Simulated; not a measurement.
# GePO (doublet): wB97M-V, HSE06, B2PLYP, RPA-PBE over vertical spin and charge gaps and displaced geometries, cc-pVDZ

Aim: run GePO (doublet) with these functionals over vertical spin and charge gaps and displaced geometries, and hold them against the top wave-function level at the same points.

Method: cc-pVDZ, all electrons in the functionals, frozen cores in the correlation of double hybrids and RPA; program: unnamed code, Gaussian basis.

The runs, in order: wB97M-V, HSE06, B2PLYP, RPA-PBE, at charge 0, doublet; charge 0, quartet; charge 1, singlet; charge 1, triplet; displaced geometry v1; displaced geometry v2 (not every functional at every point).

31 further runs of the same task are left out: 8 for a known fault of the program, 14 that didn't finish, 9 set aside as unsound or not needed. Runs told in other sessions of the task aren't counted.

### 1 The geometry

The geometry is a PBE0/def2-TZVP stationary point (not a proven minimum). No spin-orbit coupling is included. The filled d shell of Ge may be among the frozen orbitals whatever the setting's name suggests.

3 atoms, charge 0, spin multiplicity 2.

Atoms are counted from 1 here; the program's logs count them from 0.

Bond lengths: Ge1–O2 1.780 Å, O2–P3 1.598 Å. Angles: Ge1–O2–P3 180.0°.

No dispersion term is added; wB97M-V holds VV10 nonlocal correlation. HSE06 is the plane-wave form.

The geometry shown and the zero of energy belong to the point charge 0, doublet. The yardstick, UCCSD(T), and other wave-function levels (R restricted, U unrestricted, valence and pair active spaces) come from earlier runs.

### 2 wB97M-V, charge 0, doublet

Contents of in.yaml:

```yaml
crystal:
  periodic: [false, false, false]
  atoms:
    - {symbol: Ge, position_ang: [0.000000, 0.000000, 1.719200]}
    - {symbol: O, position_ang: [0.000000, 0.000000, -0.060500]}
    - {symbol: P, position_ang: [0.000000, 0.000000, -1.658700]}
basis:
  gaussian: {orbitals: cc-pVDZ}
magnetization: {spin_polarized: true, initial_magnetization: 1}
hamiltonian: {xc: {name: wB97M-V}}
output: {orbitals: {seedname: orbitals}}
```

On the command line:

```console
$ dft run in.yaml --threads 1 --pin off --events-out ev --progress --plain --max-ram 2393MiB
```

Output (excerpt; [...] marks lines left out):

```text
Functional definition: wB97M-V
  name "wB97M-V"
  cite "Mardirossian & Head-Gordon, J. Chem. Phys. 144, 214110 (2016) doi:10.1063/1.4952647"
  cite "Becke, J. Chem. Phys. 107, 8554 (1997) doi:10.1063/1.475007"
  cite "Vydrov & Van Voorhis, J. Chem. Phys. 133, 244103 (2010) doi:10.1063/1.3521275"
  # Of w^i u^j: cxij and so on, Table III.
[...]
  gx(w, u) = 1 - cx + cx01*u + cx10*w
  gss(w, u) = css00 + css04*u^4 + css10*w + css20*w^2 + css43*w^4*u^3
  gos(w, u) = cos00 + cos10*w + (cos20 + cos21*u)*w^2 + (cos60 + cos61*u)*w^6
[...]
      + integral(e_c_pw_mod_opposite_spin*gos(b97_w_opposite, b97_u_opposite)) + vv10(b, c)
650 factors; integrals over basis functions are off by at most 6.8e-4 eV
156 factors; integrals over basis functions are off by at most 4.1e-6 eV
[...]
mean field -67847.18756265 eV, -2493.3381544519 hartree, gradient 1.4e-5 eV, S^2 1.601489; 6 other end points of the search recorded, 0 dependent functions left out
reference -67847.18759335 eV, -2493.3381555801 hartree; 28, 27 occupied and 31, 32 virtual orbitals, 650 factors
Total energy: -67847.18759335 eV, -2493.3381555801 hartree
```

Wall time 47 s (1 thread of Arm Neoverse V1, shared host); peak memory 0.28 GiB.

From the report: ⟨S²⟩ of the determinant 1.601 (pure doublet: 0.75). The determinant of wB97M-V (⟨S²⟩ 1.60) is far from a pure spin state, so its energy mixes those of several spin states; that is harmless only where they are near-degenerate.

### 3 wB97M-V, charge 0, quartet

in.yaml: that of step 2 with these lines changed.

```diff
@@ -8,4 +8,4 @@
   gaussian: {orbitals: cc-pVDZ}
-magnetization: {spin_polarized: true, initial_magnetization: 1}
+magnetization: {spin_polarized: true, initial_magnetization: 3}
 hamiltonian: {xc: {name: wB97M-V}}
-output: {orbitals: {seedname: orbitals}}
+output: {forces: true, orbitals: {seedname: orbitals}}
```

The command is unchanged.

Output (excerpt; [...] marks lines left out):

```text
Functional definition: wB97M-V
  name "wB97M-V"
  cite "Mardirossian & Head-Gordon, J. Chem. Phys. 144, 214110 (2016) doi:10.1063/1.4952647"
  cite "Becke, J. Chem. Phys. 107, 8554 (1997) doi:10.1063/1.475007"
  cite "Vydrov & Van Voorhis, J. Chem. Phys. 133, 244103 (2010) doi:10.1063/1.3521275"
  # Of w^i u^j: cxij and so on, Table III.
[...]
  gx(w, u) = 1 - cx + cx01*u + cx10*w
  gss(w, u) = css00 + css04*u^4 + css10*w + css20*w^2 + css43*w^4*u^3
  gos(w, u) = cos00 + cos10*w + (cos20 + cos21*u)*w^2 + (cos60 + cos61*u)*w^6
[...]
      + integral(e_c_pw_mod_opposite_spin*gos(b97_w_opposite, b97_u_opposite)) + vv10(b, c)
650 factors; integrals over basis functions are off by at most 6.8e-4 eV
156 factors; integrals over basis functions are off by at most 4.1e-6 eV
[...]
mean field -67846.99515069 eV, -2493.3310834428 hartree, gradient 5.2e-5 eV, S^2 3.756125; 0 other end points of the search recorded, 0 dependent functions left out
[...]
reference -67846.99518098 eV, -2493.3310845561 hartree; 29, 26 occupied and 30, 33 virtual orbitals, 650 factors
Total energy: -67846.99518098 eV, -2493.3310845561 hartree
Atom 0 at     0.000000     0.000000     1.719200 Å, force    -0.000000     0.000000     0.993826 eV/Å
Atom 1 at     0.000000     0.000000    -0.060500 Å, force     0.000000    -0.000000     0.582655 eV/Å
Atom 2 at     0.000000     0.000000    -1.658700 Å, force    -0.000000     0.000000    -1.576481 eV/Å
Dipole moment:    -0.000000     0.000000     0.223086 e Å
```

It took 16 s on 1 thread of Arm Neoverse V1, shared host; peak memory 0.26 GiB.

From the report: ⟨S²⟩ of the determinant 3.756 (pure quartet: 3.75).

From charge 0, doublet: +0.192 eV.

### 4 wB97M-V, charge 1, singlet

in.yaml: that of step 3 with these lines changed.

```diff
@@ -8,3 +8,4 @@
   gaussian: {orbitals: cc-pVDZ}
-magnetization: {spin_polarized: true, initial_magnetization: 3}
+total_charge: 1
+magnetization: {spin_polarized: true, initial_magnetization: 0}
 hamiltonian: {xc: {name: wB97M-V}}
```

Same command.

Output (excerpt; [...] marks lines left out):

```text
Functional definition: wB97M-V
  name "wB97M-V"
  cite "Mardirossian & Head-Gordon, J. Chem. Phys. 144, 214110 (2016) doi:10.1063/1.4952647"
  cite "Becke, J. Chem. Phys. 107, 8554 (1997) doi:10.1063/1.475007"
  cite "Vydrov & Van Voorhis, J. Chem. Phys. 133, 244103 (2010) doi:10.1063/1.3521275"
  # Of w^i u^j: cxij and so on, Table III.
[...]
  gx(w, u) = 1 - cx + cx01*u + cx10*w
  gss(w, u) = css00 + css04*u^4 + css10*w + css20*w^2 + css43*w^4*u^3
  gos(w, u) = cos00 + cos10*w + (cos20 + cos21*u)*w^2 + (cos60 + cos61*u)*w^6
[...]
      + integral(e_c_pw_mod_opposite_spin*gos(b97_w_opposite, b97_u_opposite)) + vv10(b, c)
650 factors; integrals over basis functions are off by at most 6.8e-4 eV
156 factors; integrals over basis functions are off by at most 4.1e-6 eV
[...]
mean field -67840.13233869 eV, -2493.0788797535 hartree, gradient 4.8e-6 eV, S^2 1.009699; 8 other end points of the search recorded, 0 dependent functions left out
[...]
reference -67840.13237234 eV, -2493.0788809904 hartree; 27, 27 occupied and 32, 32 virtual orbitals, 650 factors
Total energy: -67840.13237234 eV, -2493.0788809904 hartree
Atom 0 at     0.000000     0.000000     1.719200 Å, force     0.000000    -0.000000    -0.881756 eV/Å
Atom 1 at     0.000000     0.000000    -0.060500 Å, force     0.000000    -0.000000     2.587338 eV/Å
Atom 2 at     0.000000     0.000000    -1.658700 Å, force    -0.000000     0.000000    -1.705582 eV/Å
Dipole moment:    -0.000000     0.000000     0.297946 e Å
```

Run time: 65 s. Hardware: 1 thread of Arm Neoverse V1, shared host; peak memory 0.27 GiB.

From the report: ⟨S²⟩ of the determinant 1.010 (pure singlet: 0.00). The determinant of wB97M-V (⟨S²⟩ 1.01) is far from a pure spin state, so its energy mixes those of several spin states; that is harmless only where they are near-degenerate.

From charge 0, doublet: +7.055 eV.

### 5 wB97M-V, charge 1, triplet

in.yaml: that of step 4 with these lines changed.

```diff
@@ -9,4 +9,4 @@
 total_charge: 1
-magnetization: {spin_polarized: true, initial_magnetization: 0}
+magnetization: {spin_polarized: true, initial_magnetization: 2}
 hamiltonian: {xc: {name: wB97M-V}}
-output: {forces: true, orbitals: {seedname: orbitals}}
+output: {orbitals: {seedname: orbitals}}
```

Same command.

Output (excerpt; [...] marks lines left out):

```text
Functional definition: wB97M-V
  name "wB97M-V"
  cite "Mardirossian & Head-Gordon, J. Chem. Phys. 144, 214110 (2016) doi:10.1063/1.4952647"
  cite "Becke, J. Chem. Phys. 107, 8554 (1997) doi:10.1063/1.475007"
  cite "Vydrov & Van Voorhis, J. Chem. Phys. 133, 244103 (2010) doi:10.1063/1.3521275"
  # Of w^i u^j: cxij and so on, Table III.
[...]
  gx(w, u) = 1 - cx + cx01*u + cx10*w
  gss(w, u) = css00 + css04*u^4 + css10*w + css20*w^2 + css43*w^4*u^3
  gos(w, u) = cos00 + cos10*w + (cos20 + cos21*u)*w^2 + (cos60 + cos61*u)*w^6
[...]
      + integral(e_c_pw_mod_opposite_spin*gos(b97_w_opposite, b97_u_opposite)) + vv10(b, c)
650 factors; integrals over basis functions are off by at most 6.8e-4 eV
156 factors; integrals over basis functions are off by at most 4.1e-6 eV
[...]
mean field -67840.45501507 eV, -2493.0907378917 hartree, gradient 2.8e-5 eV, S^2 2.012758; 1 other end points of the search recorded, 0 dependent functions left out
reference -67840.45504836 eV, -2493.0907391152 hartree; 28, 26 occupied and 31, 33 virtual orbitals, 650 factors
Total energy: -67840.45504836 eV, -2493.0907391152 hartree
```

Run time: 16 s. Hardware: 1 thread of Arm Neoverse V1, shared host; peak memory 0.26 GiB.

From the report: ⟨S²⟩ of the determinant 2.013 (pure triplet: 2.00).

From charge 0, doublet: +6.733 eV.

### 6 wB97M-V, displaced geometry v1

Contents of in.yaml:

```yaml
crystal:
  periodic: [false, false, false]
  atoms:
    - {symbol: Ge, position_ang: [-0.015433, -0.009008, 1.740840]}
    - {symbol: O, position_ang: [-0.016266, -0.025151, -0.050013]}
    - {symbol: P, position_ang: [0.031698, 0.034159, -1.690827]}
basis:
  gaussian: {orbitals: cc-pVDZ}
magnetization: {spin_polarized: true, initial_magnetization: 1}
hamiltonian: {xc: {name: wB97M-V}}
output: {forces: true, orbitals: {seedname: orbitals}}
```

Same command.

Output:

```text
Functional definition: wB97M-V
  name "wB97M-V"
  cite "Mardirossian & Head-Gordon, J. Chem. Phys. 144, 214110 (2016) doi:10.1063/1.4952647"
  cite "Becke, J. Chem. Phys. 107, 8554 (1997) doi:10.1063/1.475007"
  cite "Vydrov & Van Voorhis, J. Chem. Phys. 133, 244103 (2010) doi:10.1063/1.3521275"
  # Of w^i u^j: cxij and so on, Table III.
  parameter omega = 0.3/bohr
  parameter cx = 0.15
  parameter cx01 = 1.007
  parameter cx10 = 0.259
  parameter css00 = 0.443
  parameter css04 = -1.437
  parameter css10 = -4.535
  parameter css20 = -3.390
  parameter css43 = 4.278
  parameter cos00 = 1.000
  parameter cos10 = 1.358
  parameter cos20 = 2.924
  parameter cos21 = -8.812
  parameter cos60 = -1.390
  parameter cos61 = 9.142
  parameter b = 6.0
  parameter c = 0.01
  gx(w, u) = 1 - cx + cx01*u + cx10*w
  gss(w, u) = css00 + css04*u^4 + css10*w + css20*w^2 + css43*w^4*u^3
  gos(w, u) = cos00 + cos10*w + (cos20 + cos21*u)*w^2 + (cos60 + cos61*u)*w^6
  exchange = spin_sum(e_x_unif_sr(omega)*gx(b97_w, b97_u_x)) + cx*exact_x_sr(omega) + exact_x_lr(omega)
  correlation = spin_sum(e_c_pw_mod_same_spin*gss(b97_w, b97_u_same))
      + integral(e_c_pw_mod_opposite_spin*gos(b97_w_opposite, b97_u_opposite)) + vv10(b, c)
650 factors; integrals over basis functions are off by at most 7.2e-4 eV
157 factors; integrals over basis functions are off by at most 6.7e-6 eV
mean field evaluation 1: about -67840.0506 eV, gradient 3.1e1 eV
mean field evaluation 2: about -67814.3561 eV, gradient 7.6e1 eV
mean field evaluation 4: about -67846.2092 eV, gradient 6.0e0 eV
mean field evaluation 8: about -67846.4805 eV, gradient 6.1e-1 eV
mean field evaluation 16: about -67847.2231 eV, gradient 3.0e-4 eV
mean field evaluation 32: about -67847.2232 eV, gradient 9.6e-2 eV
Error: SIGTERM received: run cancelled behind 42 evaluations of the mean field
```

Wall time 2.5 min (1 thread of Arm Neoverse V1, shared host).

The run was cut at its time limit; it gives no energy for the table.

### 7 HSE06, charge 0, doublet

Contents of in.yaml:

```yaml
crystal:
  periodic: [false, false, false]
  atoms:
    - {symbol: Ge, position_ang: [0.000000, 0.000000, 1.719200]}
    - {symbol: O, position_ang: [0.000000, 0.000000, -0.060500]}
    - {symbol: P, position_ang: [0.000000, 0.000000, -1.658700]}
basis:
  gaussian: {orbitals: cc-pVDZ}
magnetization: {spin_polarized: true, initial_magnetization: 1}
hamiltonian: {xc: {name: HSE06}}
```

The command is unchanged.

Output (excerpt; [...] marks lines left out):

```text
Functional definition: HSE06
  name "HSE06"
  cite "Heyd, Scuseria & Ernzerhof, J. Chem. Phys. 118, 8207 (2003) doi:10.1063/1.1564060"
  cite "Krukau, Vydrov, Izmaylov & Scuseria, J. Chem. Phys. 125, 224106 (2006) doi:10.1063/1.2404663"
  cite "Heyd & Scuseria, J. Chem. Phys. 120, 7274 (2004) doi:10.1063/1.1668634"
  cite "Ernzerhof & Perdew, J. Chem. Phys. 109, 3313 (1998) doi:10.1063/1.476928"
  cite "Perdew, Burke & Ernzerhof, Phys. Rev. Lett. 77, 3865 (1996) doi:10.1103/PhysRevLett.77.3865"
  parent pbe
[...]
  # The whole range is PBE's own exchange, as in plane waves. The composition of these papers is wPBEh.
[...]
650 factors; integrals over basis functions are off by at most 6.8e-4 eV
49 factors; integrals over basis functions are off by at most 3.5e-6 eV
[...]
mean field -67838.24716000 eV, -2493.0096007145 hartree, gradient 4.2e-5 eV, S^2 1.518962; 7 other end points of the search recorded, 0 dependent functions left out
reference -67838.24719134 eV, -2493.0096018663 hartree; 28, 27 occupied and 31, 32 virtual orbitals, 650 factors
Total energy: -67838.24719134 eV, -2493.0096018663 hartree
```

It took 14 s on 1 thread of Arm Neoverse V1, shared host.

From the report: ⟨S²⟩ of the determinant 1.519 (pure doublet: 0.75). The determinant of HSE06 (⟨S²⟩ 1.52) is far from a pure spin state, so its energy mixes those of several spin states; that is harmless only where they are near-degenerate.

### 8 HSE06, displaced geometry v2

Contents of in.yaml:

```yaml
crystal:
  periodic: [false, false, false]
  atoms:
    - {symbol: Ge, position_ang: [0.084376, 0.005225, 1.714198]}
    - {symbol: O, position_ang: [-0.080498, 0.013599, -0.053909]}
    - {symbol: P, position_ang: [-0.003878, -0.018825, -1.660289]}
basis:
  gaussian: {orbitals: cc-pVDZ}
magnetization: {spin_polarized: true, initial_magnetization: 1}
hamiltonian: {xc: {name: HSE06}}
```

Same command.

Output (excerpt; [...] marks lines left out):

```text
Functional definition: HSE06
  name "HSE06"
  cite "Heyd, Scuseria & Ernzerhof, J. Chem. Phys. 118, 8207 (2003) doi:10.1063/1.1564060"
  cite "Krukau, Vydrov, Izmaylov & Scuseria, J. Chem. Phys. 125, 224106 (2006) doi:10.1063/1.2404663"
  cite "Heyd & Scuseria, J. Chem. Phys. 120, 7274 (2004) doi:10.1063/1.1668634"
  cite "Ernzerhof & Perdew, J. Chem. Phys. 109, 3313 (1998) doi:10.1063/1.476928"
  cite "Perdew, Burke & Ernzerhof, Phys. Rev. Lett. 77, 3865 (1996) doi:10.1103/PhysRevLett.77.3865"
  parent pbe
[...]
  # The whole range is PBE's own exchange, as in plane waves. The composition of these papers is wPBEh.
[...]
650 factors; integrals over basis functions are off by at most 6.9e-4 eV
49 factors; integrals over basis functions are off by at most 3.1e-6 eV
[...]
mean field -67838.24975187 eV, -2493.0096959639 hartree, gradient 9.5e-7 eV, S^2 1.526427; 17 other end points of the search recorded, 0 dependent functions left out
reference -67838.24978301 eV, -2493.0096971084 hartree; 28, 27 occupied and 31, 32 virtual orbitals, 650 factors
Total energy: -67838.24978301 eV, -2493.0096971084 hartree
```

Wall time 1.8 min (1 thread of Arm Neoverse V1, shared host).

From the report: ⟨S²⟩ of the determinant 1.526 (pure doublet: 0.75). The determinant of HSE06 (⟨S²⟩ 1.53) is far from a pure spin state, so its energy mixes those of several spin states; that is harmless only where they are near-degenerate.

From charge 0, doublet: -0.003 eV.

### 9 B2PLYP, charge 0, doublet

Contents of in.yaml:

```yaml
crystal:
  periodic: [false, false, false]
  atoms:
    - {symbol: Ge, position_ang: [0.000000, 0.000000, 1.719200]}
    - {symbol: O, position_ang: [0.000000, 0.000000, -0.060500]}
    - {symbol: P, position_ang: [0.000000, 0.000000, -1.658700]}
basis:
  gaussian: {orbitals: cc-pVDZ}
magnetization: {spin_polarized: true, initial_magnetization: 1}
hamiltonian: {xc: {name: B2PLYP}}
correlation: {electrons: outside_noble_gas}
```

Launched as before.

Output (excerpt; [...] marks lines left out):

```text
Functional definition: B2PLYP
  name "B2PLYP"
  cite "Grimme, J. Chem. Phys. 124, 034108 (2006) doi:10.1063/1.2148954"
  cite "Becke, Phys. Rev. A 38, 3098 (1988) doi:10.1103/PhysRevA.38.3098"
  cite "Lee, Yang & Parr, Phys. Rev. B 37, 785 (1988) doi:10.1103/PhysRevB.37.785"
[...]
650 factors; integrals over basis functions are off by at most 6.8e-4 eV
[...]
mean field -67831.82019964 eV, -2492.7734142777 hartree, gradient 2.7e-6 eV, S^2 1.653106; 7 other end points of the search recorded, 0 dependent functions left out
20 core orbitals not correlated: weight in the atoms' cores, before any rotation towards them, 0.991 or more for the frozen orbitals, at most 0.010 for the correlated occupied ones
reference -67831.82033468 eV, -2492.7734192405 hartree; 8, 7 occupied and 31, 32 virtual orbitals, 650 factors
second order -11.03340840 eV of doubles, -0.00000000 eV of singles
Total energy: -67834.79935495 eV, -2492.8828962161 hartree
```

Run time: 20 s. Hardware: 1 thread of Arm Neoverse V1, shared host.

From the report: ⟨S²⟩ of the determinant 1.653 (pure doublet: 0.75). The determinant of B2PLYP (⟨S²⟩ 1.65) is far from a pure spin state, so its energy mixes those of several spin states; that is harmless only where they are near-degenerate.

### 10 B2PLYP, charge 0, quartet

in.yaml: that of step 9 with these lines changed.

```diff
@@ -8,3 +8,3 @@
   gaussian: {orbitals: cc-pVDZ}
-magnetization: {spin_polarized: true, initial_magnetization: 1}
+magnetization: {spin_polarized: true, initial_magnetization: 3}
 hamiltonian: {xc: {name: B2PLYP}}
```

The command is unchanged.

Output (excerpt; [...] marks lines left out):

```text
Functional definition: B2PLYP
  name "B2PLYP"
  cite "Grimme, J. Chem. Phys. 124, 034108 (2006) doi:10.1063/1.2148954"
  cite "Becke, Phys. Rev. A 38, 3098 (1988) doi:10.1103/PhysRevA.38.3098"
  cite "Lee, Yang & Parr, Phys. Rev. B 37, 785 (1988) doi:10.1103/PhysRevB.37.785"
[...]
650 factors; integrals over basis functions are off by at most 6.8e-4 eV
[...]
mean field -67831.68358553 eV, -2492.7683938016 hartree, gradient 2.9e-6 eV, S^2 3.766598; 0 other end points of the search recorded, 0 dependent functions left out
20 core orbitals not correlated: weight in the atoms' cores, before any rotation towards them, 0.991 or more for the frozen orbitals, at most 0.010 for the correlated occupied ones
reference -67831.68371906 eV, -2492.7683987089 hartree; 9, 6 occupied and 30, 33 virtual orbitals, 650 factors
second order -10.78490093 eV of doubles, -0.00000000 eV of singles
Total energy: -67834.59564231 eV, -2492.8754099147 hartree
```

Run time: 4 s. Hardware: 1 thread of Arm Neoverse V1, shared host.

From the report: ⟨S²⟩ of the determinant 3.767 (pure quartet: 3.75).

From charge 0, doublet: +0.204 eV.

### 11 B2PLYP, charge 1, singlet

in.yaml: that of step 10 with these lines changed.

```diff
@@ -8,3 +8,4 @@
   gaussian: {orbitals: cc-pVDZ}
-magnetization: {spin_polarized: true, initial_magnetization: 3}
+total_charge: 1
+magnetization: {spin_polarized: true, initial_magnetization: 0}
 hamiltonian: {xc: {name: B2PLYP}}
```

The command is unchanged.

Output (excerpt; [...] marks lines left out):

```text
Functional definition: B2PLYP
  name "B2PLYP"
  cite "Grimme, J. Chem. Phys. 124, 034108 (2006) doi:10.1063/1.2148954"
  cite "Becke, Phys. Rev. A 38, 3098 (1988) doi:10.1103/PhysRevA.38.3098"
  cite "Lee, Yang & Parr, Phys. Rev. B 37, 785 (1988) doi:10.1103/PhysRevB.37.785"
[...]
650 factors; integrals over basis functions are off by at most 6.8e-4 eV
[...]
mean field -67824.87881158 eV, -2492.5183229714 hartree, gradient 1.7e-6 eV, S^2 1.019627; 7 other end points of the search recorded, 0 dependent functions left out
20 core orbitals not correlated: weight in the atoms' cores, before any rotation towards them, 0.992 or more for the frozen orbitals, at most 0.007 for the correlated occupied ones
reference -67824.87894736 eV, -2492.5183279612 hartree; 7, 7 occupied and 32, 32 virtual orbitals, 650 factors
second order -11.41986125 eV of doubles, -0.00000000 eV of singles
Total energy: -67827.96230989 eV, -2492.6316394445 hartree
```

It took 18 s on 1 thread of Arm Neoverse V1, shared host.

From the report: ⟨S²⟩ of the determinant 1.020 (pure singlet: 0.00). The determinant of B2PLYP (⟨S²⟩ 1.02) is far from a pure spin state, so its energy mixes those of several spin states; that is harmless only where they are near-degenerate.

From charge 0, doublet: +6.837 eV.

### 12 B2PLYP, charge 1, triplet

in.yaml: that of step 11 with these lines changed.

```diff
@@ -9,3 +9,3 @@
 total_charge: 1
-magnetization: {spin_polarized: true, initial_magnetization: 0}
+magnetization: {spin_polarized: true, initial_magnetization: 2}
 hamiltonian: {xc: {name: B2PLYP}}
```

Same command.

Output (excerpt; [...] marks lines left out):

```text
Functional definition: B2PLYP
  name "B2PLYP"
  cite "Grimme, J. Chem. Phys. 124, 034108 (2006) doi:10.1063/1.2148954"
  cite "Becke, Phys. Rev. A 38, 3098 (1988) doi:10.1103/PhysRevA.38.3098"
  cite "Lee, Yang & Parr, Phys. Rev. B 37, 785 (1988) doi:10.1103/PhysRevB.37.785"
[...]
650 factors; integrals over basis functions are off by at most 6.8e-4 eV
[...]
mean field -67825.17196745 eV, -2492.5290962510 hartree, gradient 6.7e-6 eV, S^2 2.020722; 2 other end points of the search recorded, 0 dependent functions left out
20 core orbitals not correlated: weight in the atoms' cores, before any rotation towards them, 0.991 or more for the frozen orbitals, at most 0.007 for the correlated occupied ones
reference -67825.17210348 eV, -2492.5291012501 hartree; 8, 6 occupied and 31, 33 virtual orbitals, 650 factors
second order -11.37863793 eV of doubles, -0.00000000 eV of singles
Total energy: -67828.24433572 eV, -2492.6420037025 hartree
```

It took 6 s on 1 thread of Arm Neoverse V1, shared host.

From the report: ⟨S²⟩ of the determinant 2.021 (pure triplet: 2.00).

From charge 0, doublet: +6.555 eV.

(Continued in part 2 of 2.)
